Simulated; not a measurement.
# GaIr: single points about a listed cell

A set of self-consistent runs on GaIr under further strains and shifts, swapped elements, distortions that keep the symmetry, to map its energy surface near the listed cell.

Program: an electronic-structure code. Level of theory: DFT PBE, scalar-relativistic, plane waves, PAW. These are calculated values, not measurements.

1 further run of the same task is left out (set aside as unsound or not needed).

**1. Starting point**

Symmetry: Pm-3m, No. 221, cubic system. Conventional cell: a = 3.004 Å, b = 3.004 Å, c = 3.004 Å, α = 90.00°, β = 90.00°, γ = 90.00°. Ga (site symmetry m-3m) has 8 Ir at 2.60 Å as nearest neighbours. Ir (site symmetry m-3m) has 8 Ga at 2.60 Å as nearest neighbours.

Structure file:

```cif
data_structure
_symmetry_space_group_name_H-M 'Pm-3m'
_symmetry_Int_Tables_number 221
_cell_length_a 3.0040
_cell_length_b 3.0040
_cell_length_c 3.0040
_cell_angle_alpha 90.000
_cell_angle_beta 90.000
_cell_angle_gamma 90.000
_cell_volume 27.11
loop_
_atom_site_label
_atom_site_type_symbol
_atom_site_symmetry_multiplicity
_atom_site_Wyckoff_symbol
_atom_site_fract_x
_atom_site_fract_y
_atom_site_fract_z
_atom_site_occupancy
Ga1 Ga 1 a 0.00000 0.00000 0.00000 1
Ir1 Ir 1 b 0.50000 0.50000 0.50000 1
```

The structure comes from the Crystallography Open Database.

**2. A distortion that keeps the symmetry**

The change: strain xx, yy, zz, yz, xz, xy = -2.5, -2.5, -2.5, +0.0, +0.0, +0.0 %.

input.yaml reads:

```yaml
crystal:
  lattice:
    - [2.92932056, 0.0, 0.0]
    - [0.0, 2.92932056, 0.0]
    - [0.0, 0.0, 2.92932056]
  atoms:
    - { symbol: Ga, position: [0.0, 0.0, 0.0] }
    - { symbol: Ir, position: [0.5, 0.5, 0.5] }
basis:
  ecutwfc: 420
kpoints:
  mp_grid: { grid: [14, 14, 14] }
hamiltonian:
  xc: pbe
scf:
  occupations: { method: gaussian, width: 0.1 }
output:
  forces: true
  stress: true
  eigenvalues: true
  populations: true
```

Started as:

```console
$ dft run input.yaml --threads 1 --pin off --max-ram 1331MiB --backend cpu --events-out ev --progress --plain --runs-dir out
```

Output, shortened:

```text
Warning: RAYON_NUM_THREADS=1 ignored (pool sized by the plan → 1); use --threads N
[...]
Pseudopotentials: kind: paw
Pseudopotential: Ga, paw, valence charge 13, recommended cutoff 420 eV (normal), Ga.paw
Pseudopotential: Ir, paw, valence charge 17, recommended cutoff 420 eV (normal), Ir.paw
Functional definition: PBE
[...]
Crystal: 2 atoms, lattice volume = 25.136 Å³
Basis set: ecut = 420 eV, 461 PW (Γ), exchange–correlation on 40×40×40 points (8 copies of the dense FFT grid, shifted against one another)
Bands: 19, of which v1, the nominal top of the filled ones, is band 15 counted from 1 (14 counted from 0)
Symmetry: 48 space group operations
Space group: Pm-3m (ITA 221), of the structure as read, at distance tolerance 2.9e-5 Å
k-points: 120 of 2744
[...]
SCF iter   1: F=—  HF=-15718.701363 eV  |F-HF|=—  |Δ(HF+E_count)|=         —  Δρ=5.49e-3  dr2=3.79e-3  ethr=1.77e-3  ⟨swp⟩=4.8  Hψ=9278  notcnv=0
[...]
SCF iter   6: F=-15718.700610 eV  HF=-15718.700610 eV  |F-HF|=5.49e-10  |Δ(HF+E_count)|=  6.58e-10  Δρ=8.12e-6  dr2=4.66e-9  ethr=3.33e-10  ⟨swp⟩=4.7  Hψ=8537  notcnv=0
[...]
SCF converged after 6 iterations
Free energy (F): -15718.700610 eV
[...]
E sigma→0 (E₀):  -15718.699581 eV
Entropy (-TS):   -0.002059 eV (-1.029 meV/atom)
Fermi energy:    23.282229 eV
[...]
--- Forces (eV/Å), atoms counted from 1 ---
  atom   1  Ga    -0.00000000     0.00000000    -0.00000000
  atom   2  Ir     0.00000000     0.00000000     0.00000000
[...]
--- Stress (GPa, compression-positive) ---
       38.034861      -0.000000       0.000000
       -0.000000      38.034861       0.000000
        0.000000      -0.000000      38.034861
  P = ⅓ Tr σ = 38.0349 GPa (380.349 kbar)
--- Band table (eV; the first three rows and the last of 120) ---
  k-point 0: bands = ["-69.5523", "-26.4493", "-26.4493", "-26.4493", "7.2524", "7.2524", "7.5936", "7.5936", "7.5936", "9.3233", "17.3581", "17.3581", "21.5908", "21.5908", "21.5908", "27.0887", "27.0887", "27.0887", "33.8206"]
[...]
--- Löwdin populations: 2 sites ---
  site symbol       q [e]
     0     Ga     13.2929
     1     Ir     16.5850
  spilling = 0.004071 (of n_electrons = 30.000000)
```

It took 8.6 s on 1 thread of an x86-64 CPU, shared host; peak memory 0.35 GiB.

Per atom:

```csv
atom,Löwdin electrons
Ga1,13.29
Ir2,16.59
```

**3. A distortion of lower symmetry**

The change: strain xx, yy, zz, yz, xz, xy = +4.1, +4.1, +4.1, -4.0, -4.0, +4.0 %; atoms moved by 0.03 Å root mean square, at most 0.03 Å.

input.yaml reads:

```yaml
crystal:
  lattice:
    - [3.12830552, 0.12016, -0.12016]
    - [0.12016, 3.12830552, -0.12016]
    - [-0.12016, -0.12016, 3.12830552]
  atoms:
    - { symbol: Ga, position: [0.0057658149, 0.0057658149, -0.0057658149] }
    - { symbol: Ir, position: [0.4942341851, 0.4942341851, 0.5057658149] }
basis:
  ecutwfc: 420
kpoints:
  mp_grid: { grid: [12, 12, 12] }
hamiltonian:
  xc: pbe
scf:
  occupations: { method: gaussian, width: 0.1 }
output:
  forces: true
  stress: true
  eigenvalues: true
```

Started as:

```console
$ dft run input.yaml --threads 1 --pin off --max-ram 1331MiB --backend cpu --events-out ev --progress --plain --runs-dir out
```

Output, shortened:

```text
Warning: RAYON_NUM_THREADS=1 ignored (pool sized by the plan → 1); use --threads N
[...]
[... 4 set-up lines as earlier in the session ...]
[...]
Crystal: 2 atoms, lattice volume = 30.482 Å³
Basis set: ecut = 420 eV, 583 PW (Γ), exchange–correlation on 48×48×48 points (8 copies of the dense FFT grid, shifted against one another)
Bands: 19, of which v1, the nominal top of the filled ones, is band 15 counted from 1 (14 counted from 0)
Symmetry: 6 space group operations
Space group: R3m (ITA 160), of the structure as read, at distance tolerance 3.1e-5 Å
k-points: 189 of 1728 (time reversal used)
[...]
SCF iter   1: F=—  HF=-15718.933417 eV  |F-HF|=—  |Δ(HF+E_count)|=         —  Δρ=4.16e-3  dr2=4.02e-3  ethr=1.77e-3  ⟨swp⟩=4.5  Hψ=14424  notcnv=0
[...]
SCF iter   6: F=-15718.933364 eV  HF=-15718.933364 eV  |F-HF|=5.31e-9  |Δ(HF+E_count)|=   4.71e-8  Δρ=1.41e-5  dr2=2.33e-8  ethr=3.33e-10  ⟨swp⟩=4.2  Hψ=13277  notcnv=0
[...]
SCF converged after 6 iterations
Free energy (F): -15718.933364 eV
[...]
E sigma→0 (E₀):  -15718.932012 eV
Entropy (-TS):   -0.002704 eV (-1.352 meV/atom)
Fermi energy:    18.161221 eV
[...]
--- Forces (eV/Å), atoms counted from 1 ---
  atom   1  Ga    -0.03073900    -0.03073900     0.03073900
  atom   2  Ir     0.03072216     0.03072216    -0.03072216
[...]
--- Stress (GPa, compression-positive) ---
       -9.584400      -2.034612       2.034612
       -2.034612      -9.584400       2.034612
        2.034612       2.034612      -9.584400
  P = ⅓ Tr σ = -9.5844 GPa (-95.844 kbar)
--- Band table (eV; the first three rows and the last of 189) ---
  k-point 0: bands = ["-74.0278", "-30.9225", "-30.9225", "-30.8644", "2.9125", "2.9125", "3.0786", "3.0786", "3.1035", "6.4049", "13.7924", "13.7924", "16.7413", "16.7413", "16.9715", "21.8411", "21.8411", "22.3682", "26.4073"]
[...]
```

Wall time 17 s (1 thread of an x86-64 CPU, shared host); peak memory 0.43 GiB.

**4. One element swapped, cell strained: Ir → Hf, first probe**

The change: Hf takes all sites of Ir, and lengths are scaled by 1.078 as a first guess of the size; strain xx, yy, zz, yz, xz, xy = -2.6, -2.6, -2.6, +0.0, +0.0, +0.0 %.

input.yaml reads:

```yaml
crystal:
  lattice:
    - [3.1518765259, 0.0, 0.0]
    - [0.0, 3.1518765259, 0.0]
    - [0.0, 0.0, 3.1518765259]
  atoms:
    - { symbol: Ga, position: [0.0, 0.0, 0.0] }
    - { symbol: Hf, position: [0.5, 0.5, 0.5] }
basis:
  ecutwfc: 420
kpoints:
  mp_grid: { grid: [6, 6, 6] }
hamiltonian:
  xc: pbe
scf:
  occupations: { method: gaussian, width: 0.1 }
output:
  forces: true
  stress: true
  eigenvalues: true
```

Started as:

```console
$ dft run input.yaml --threads 1 --pin off --max-ram 1331MiB --backend cpu --events-out ev --progress --plain --runs-dir out
```

Output, shortened:

```text
[...]
SCF converged after 7 iterations
Free energy (F): -19504.377032 eV
[...]
E sigma→0 (E₀):  -19504.364888 eV
Entropy (-TS):   -0.024287 eV (-12.143 meV/atom)
Fermi energy:    20.998016 eV
[...]
--- Forces (eV/Å), atoms counted from 1 ---
  atom   1  Ga    -0.00000000     0.00000000     0.00000000
  atom   2  Hf     0.00000000    -0.00000000    -0.00000000
[...]
--- Stress (GPa, compression-positive) ---
       28.510073       0.000000       0.000000
       -0.000000      28.510073       0.000000
        0.000000       0.000000      28.510073
  P = ⅓ Tr σ = 28.5101 GPa (285.101 kbar)
--- Band table (eV; the first three rows and the last of 20) ---
  k-point 0: bands = ["-40.7531", "-9.3294", "-9.3294", "-9.3294", "5.7904", "5.7904", "5.9498", "5.9498", "5.9498", "9.2889", "9.2889", "9.2889", "9.2920", "9.3219", "9.3219", "9.3219", "9.6632", "19.0995", "19.0995", "25.0299", "25.0299", "25.0299", "25.3289", "25.3289"]
[...]
```

Wall time 3.2 s (1 thread of an x86-64 CPU, shared host); peak memory 0.33 GiB.

**5. One element swapped, cell strained: Ir → Hf**

Changes to input.yaml since step 4:

```diff
@@ -11,3 +11,3 @@
 kpoints:
-  mp_grid: { grid: [6, 6, 6] }
+  mp_grid: { grid: [14, 14, 14] }
 hamiltonian:
```

Started as:

```console
$ dft run input.yaml --threads 1 --pin off --max-ram 1331MiB --backend cpu --events-out ev --progress --plain --runs-dir out
```

Output, shortened:

```text
Warning: RAYON_NUM_THREADS=1 ignored (pool sized by the plan → 1); use --threads N
[...]
[... 2 set-up lines as earlier in the session ...]
Pseudopotential: Hf, paw, valence charge 26, recommended cutoff 420 eV (normal), Hf.paw
[... 1 set-up line as earlier in the session ...]
[...]
Crystal: 2 atoms, lattice volume = 31.312 Å³
Basis set: ecut = 420 eV, 619 PW (Γ), exchange–correlation on 48×48×48 points (8 copies of the dense FFT grid, shifted against one another)
Bands: 24, of which v1, the nominal top of the filled ones, is band 20 counted from 1 (19 counted from 0)
[... 1 set-up line as earlier in the session ...]
Space group: Pm-3m (ITA 221), of the structure as read, at distance tolerance 3.2e-5 Å
k-points: 120 of 2744
[...]
SCF iter   1: F=—  HF=-19504.423890 eV  |F-HF|=—  |Δ(HF+E_count)|=         —  Δρ=4.46e-3  dr2=5.02e-3  ethr=1.77e-3  ⟨swp⟩=4.8  Hψ=10731  notcnv=0
[...]
SCF iter   8: F=-19504.422750 eV  HF=-19504.422750 eV  |F-HF|=2.98e-9  |Δ(HF+E_count)|=   5.61e-8  Δρ=3.95e-6  dr2=2.88e-9  ethr=1.05e-10  ⟨swp⟩=5.1  Hψ=10760  notcnv=0
[...]
SCF converged after 8 iterations
Free energy (F): -19504.422750 eV
[...]
E sigma→0 (E₀):  -19504.416333 eV
Entropy (-TS):   -0.012834 eV (-6.417 meV/atom)
Fermi energy:    21.003079 eV
[...]
--- Forces (eV/Å), atoms counted from 1 ---
  atom   1  Ga    -0.00000000     0.00000000     0.00000000
  atom   2  Hf     0.00000000     0.00000000     0.00000000
[...]
--- Stress (GPa, compression-positive) ---
       28.170346      -0.000000       0.000000
        0.000000      28.170346       0.000000
        0.000000       0.000000      28.170346
  P = ⅓ Tr σ = 28.1703 GPa (281.703 kbar)
--- Band table (eV; the first three rows and the last of 120) ---
  k-point 0: bands = ["-40.7524", "-9.3284", "-9.3284", "-9.3284", "5.7803", "5.7803", "5.9394", "5.9394", "5.9394", "9.2898", "9.2898", "9.2898", "9.2925", "9.3230", "9.3230", "9.3230", "9.6615", "19.1007", "19.1007", "25.0276", "25.0276", "25.0276", "25.3299", "25.3299"]
[...]
```

Run time: 12 s. Hardware: 1 thread of an x86-64 CPU, shared host; peak memory 0.4 GiB.

**6. A change within the space group**

Against the listed cell: strain xx, yy, zz, yz, xz, xy = -0.7, -0.7, -0.7, +0.0, +0.0, +0.0 %.

input.yaml reads:

```yaml
crystal:
  lattice:
    - [2.98300204, 0.0, 0.0]
    - [0.0, 2.98300204, 0.0]
    - [0.0, 0.0, 2.98300204]
  atoms:
    - { symbol: Ga, position: [0.0, 0.0, 0.0] }
    - { symbol: Ir, position: [0.5, 0.5, 0.5] }
basis:
  ecutwfc: 420
kpoints:
  mp_grid: { grid: [14, 14, 14] }
hamiltonian:
  xc: pbe
scf:
  occupations: { method: gaussian, width: 0.1 }
output:
  forces: true
  stress: true
  eigenvalues: true
  populations: true
```

Started as:

```console
$ dft run input.yaml --threads 1 --pin off --max-ram 1331MiB --backend cpu --events-out ev --progress --plain --runs-dir out
```

Output, shortened:

```text
Warning: RAYON_NUM_THREADS=1 ignored (pool sized by the plan → 1); use --threads N
[...]
[... 4 set-up lines as earlier in the session ...]
[...]
Crystal: 2 atoms, lattice volume = 26.544 Å³
Basis set: ecut = 420 eV, 485 PW (Γ), exchange–correlation on 40×40×40 points (8 copies of the dense FFT grid, shifted against one another)
Bands: 19, of which v1, the nominal top of the filled ones, is band 15 counted from 1 (14 counted from 0)
[... 1 set-up line as earlier in the session ...]
Space group: Pm-3m (ITA 221), of the structure as read, at distance tolerance 3.0e-5 Å
k-points: 120 of 2744
[...]
SCF iter   1: F=—  HF=-15718.947684 eV  |F-HF|=—  |Δ(HF+E_count)|=         —  Δρ=5.35e-3  dr2=3.78e-3  ethr=1.77e-3  ⟨swp⟩=4.7  Hψ=9304  notcnv=0
[...]
SCF converged after 6 iterations
Free energy (F): -15718.947283 eV
[...]
E sigma→0 (E₀):  -15718.946264 eV
Entropy (-TS):   -0.002039 eV (-1.019 meV/atom)
Fermi energy:    21.748132 eV
[...]
--- Forces (eV/Å), atoms counted from 1 ---
  atom   1  Ga    -0.00000000     0.00000000    -0.00000000
  atom   2  Ir     0.00000000    -0.00000000     0.00000000
[...]
--- Stress (GPa, compression-positive) ---
       19.050504       0.000000       0.000000
        0.000000      19.050504       0.000000
        0.000000       0.000000      19.050504
  P = ⅓ Tr σ = 19.0505 GPa (190.505 kbar)
--- Band table (eV; the first three rows and the last of 120) ---
  k-point 0: bands = ["-70.9007", "-27.7881", "-27.7881", "-27.7881", "5.9681", "5.9681", "6.2538", "6.2538", "6.2538", "8.4355", "16.2740", "16.2740", "20.1779", "20.1779", "20.1779", "25.5354", "25.5354", "25.5354", "31.5085"]
[...]
--- Löwdin populations: 2 sites ---
  site symbol       q [e]
     0     Ga     13.2987
     1     Ir     16.5810
  spilling = 0.004010 (of n_electrons = 30.000000)
```

It took 9.3 s on 1 thread of an x86-64 CPU, shared host; peak memory 0.36 GiB.

By site:

```
atom  Löwdin electrons
 Ga1             13.30
 Ir2             16.58
```

**7. A distortion of lower symmetry**

What differs from the listed cell: strain xx, yy, zz, yz, xz, xy = -9.8, -0.8, -0.8, +0.0, +0.0, +0.0 %.

input.yaml reads:

```yaml
crystal:
  lattice:
    - [2.71104992, 0.0, 0.0]
    - [0.0, 2.98140992, 0.0]
    - [0.0, 0.0, 2.98140992]
  atoms:
    - { symbol: Ga, position: [0.0, 0.0, 0.0] }
    - { symbol: Ir, position: [0.5, 0.5, 0.5] }
basis:
  ecutwfc: 420
kpoints:
  mp_grid: { grid: [14, 12, 12] }
hamiltonian:
  xc: pbe
scf:
  occupations: { method: gaussian, width: 0.1 }
output:
  forces: true
  stress: true
  eigenvalues: true
```

Started as:

```console
$ dft run input.yaml --threads 1 --pin off --max-ram 1331MiB --backend cpu --events-out ev --progress --plain --runs-dir out
```

Output, shortened:

```text
Warning: RAYON_NUM_THREADS=1 ignored (pool sized by the plan → 1); use --threads N
[...]
[... 4 set-up lines as earlier in the session ...]
[...]
Crystal: 2 atoms, lattice volume = 24.098 Å³
Basis set: ecut = 420 eV, 461 PW (Γ), exchange–correlation on 40×40×40 points (8 copies of the dense FFT grid, shifted against one another)
Bands: 19, of which v1, the nominal top of the filled ones, is band 15 counted from 1 (14 counted from 0)
Symmetry: 16 space group operations
Space group: P4/mmm (ITA 123), of the structure as read, at distance tolerance 2.9e-5 Å
k-points: 224 of 2016
[...]
SCF iter   1: F=—  HF=-15718.277793 eV  |F-HF|=—  |Δ(HF+E_count)|=         —  Δρ=3.99e-3  dr2=1.81e-3  ethr=1.77e-3  ⟨swp⟩=4.7  Hψ=17337  notcnv=0
[...]
SCF iter   6: F=-15718.277102 eV  HF=-15718.277102 eV  |F-HF|=1.14e-9  |Δ(HF+E_count)|=   1.48e-8  Δρ=8.35e-6  dr2=5.96e-9  ethr=3.33e-10  ⟨swp⟩=4.1  Hψ=15040  notcnv=0
[...]
SCF converged after 6 iterations
Free energy (F): -15718.277102 eV
[...]
E sigma→0 (E₀):  -15718.274492 eV
Entropy (-TS):   -0.005221 eV (-2.610 meV/atom)
Fermi energy:    24.267869 eV
[...]
--- Forces (eV/Å), atoms counted from 1 ---
  atom   1  Ga     0.00000000     0.00000000     0.00000000
  atom   2  Ir     0.00000000    -0.00000000     0.00000000
[...]
--- Stress (GPa, compression-positive) ---
       75.865086      -0.000000       0.000000
       -0.000000      48.836515       0.000000
        0.000000       0.000000      48.836515
  P = ⅓ Tr σ = 57.8460 GPa (578.460 kbar)
--- Band table (eV; the first three rows and the last of 224) ---
  k-point 0: bands = ["-68.3706", "-25.3371", "-25.3371", "-25.1384", "8.1349", "8.2408", "8.5431", "8.6233", "8.6233", "10.0388", "18.0668", "18.3547", "22.3385", "23.1169", "23.1169", "27.3039", "27.3039", "30.5911", "34.8695"]
[...]
```

Run time: 11 s. Hardware: 1 thread of an x86-64 CPU, shared host; peak memory 0.4 GiB.

**8. A change within a subgroup**

What differs from the listed cell: strain xx, yy, zz, yz, xz, xy = +2.9, +1.4, +1.4, +0.0, +0.0, +0.0 %; atoms moved by 0.10 Å root mean square, at most 0.10 Å.

input.yaml reads:

```yaml
crystal:
  lattice:
    - [3.0897642, 0.0, 0.0]
    - [0.0, 3.0447042, 0.0]
    - [0.0, 0.0, 3.0447042]
  atoms:
    - { symbol: Ga, position: [-0.0332889481, 0.0, 0.0] }
    - { symbol: Ir, position: [0.5332889481, 0.5, 0.5] }
basis:
  ecutwfc: 420
kpoints:
  mp_grid: { grid: [12, 12, 12] }
hamiltonian:
  xc: pbe
scf:
  occupations: { method: gaussian, width: 0.1 }
output:
  forces: true
  stress: true
  eigenvalues: true
  populations: true
```

Started as:

```console
$ dft run input.yaml --threads 1 --pin off --max-ram 1331MiB --backend cpu --events-out ev --progress --plain --runs-dir out
```

Output, shortened:

```text
Warning: RAYON_NUM_THREADS=1 ignored (pool sized by the plan → 1); use --threads N
[...]
[... 4 set-up lines as earlier in the session ...]
[...]
Crystal: 2 atoms, lattice volume = 28.643 Å³
Basis set: ecut = 420 eV, 555 PW (Γ), exchange–correlation on 48×48×48 points (8 copies of the dense FFT grid, shifted against one another)
Bands: 19, of which v1, the nominal top of the filled ones, is band 15 counted from 1 (14 counted from 0)
Symmetry: 8 space group operations
Space group: P4mm (ITA 99), of the structure as read, at distance tolerance 3.1e-5 Å
k-points: 196 of 1728 (time reversal used)
[...]
SCF converged after 6 iterations
Free energy (F): -15718.944686 eV
[...]
E sigma→0 (E₀):  -15718.943310 eV
Entropy (-TS):   -0.002753 eV (-1.376 meV/atom)
Fermi energy:    19.714824 eV
[...]
--- Forces (eV/Å), atoms counted from 1 ---
  atom   1  Ga     1.10663060     0.00000000     0.00000000
  atom   2  Ir    -1.10651755     0.00000000     0.00000000
[...]
--- Stress (GPa, compression-positive) ---
        0.250466      -0.000000       0.000000
       -0.000000       4.120892       0.000000
        0.000000       0.000000       4.120892
  P = ⅓ Tr σ = 2.8307 GPa (28.307 kbar)
--- Band table (eV; the first three rows and the last of 196) ---
  k-point 0: bands = ["-72.6756", "-29.5625", "-29.5625", "-29.5500", "4.2354", "4.2501", "4.4644", "4.4675", "4.4675", "7.2759", "14.7698", "14.7922", "18.2423", "18.2423", "18.3235", "23.5085", "23.6969", "23.6969", "28.3074"]
[...]
--- Löwdin populations: 2 sites ---
  site symbol       q [e]
     0     Ga     13.2992
     1     Ir     16.5842
  spilling = 0.003888 (of n_electrons = 30.000000)
```

Wall time 23 s (1 thread of an x86-64 CPU, shared host); peak memory 0.41 GiB.

By site:

```csv
atom,Löwdin electrons
Ga1,13.30
Ir2,16.58
```

**9. All points side by side**

```
step                                         case  energy (meV/atom)  pressure (GPa)  largest force (eV/Å)  gap on the mesh (eV)
   2         a distortion that keeps the symmetry               +0.0            38.0                  0.00                  0.00
   3               a distortion of lower symmetry            -116.2*            -9.6                  0.05                  0.00
   5  one element swapped, cell strained: Ir → Hf                n/a            28.2                  0.00                  0.00
   6              a change within the space group             -123.3            19.1                  0.00                  0.00
   7               a distortion of lower symmetry            +212.5*            57.8                  0.00                  0.00
   8                   a change within a subgroup            -121.9*             2.8                  1.11                  0.00
```

Energies are counted from step 2, with the smearing taken to zero; a star marks another k mesh, which can shift energies by itself, so starred rows don't rank against the others. Other atoms or functionals have another zero of energy (n/a). A gap of 0.00 means none on the mesh at this level.

Among the distorted cells of the listed formula and level the largest force, 1.11 eV/Å, comes in step 8, shared by 2 atoms. The pressure is 57.8 GPa in the smallest cell and -9.6 GPa in the largest; between them shape and moved atoms count too. The distorted cells of the listed formula and level show no gap on the mesh. Spin-orbit coupling is left out for Hf, Ir.
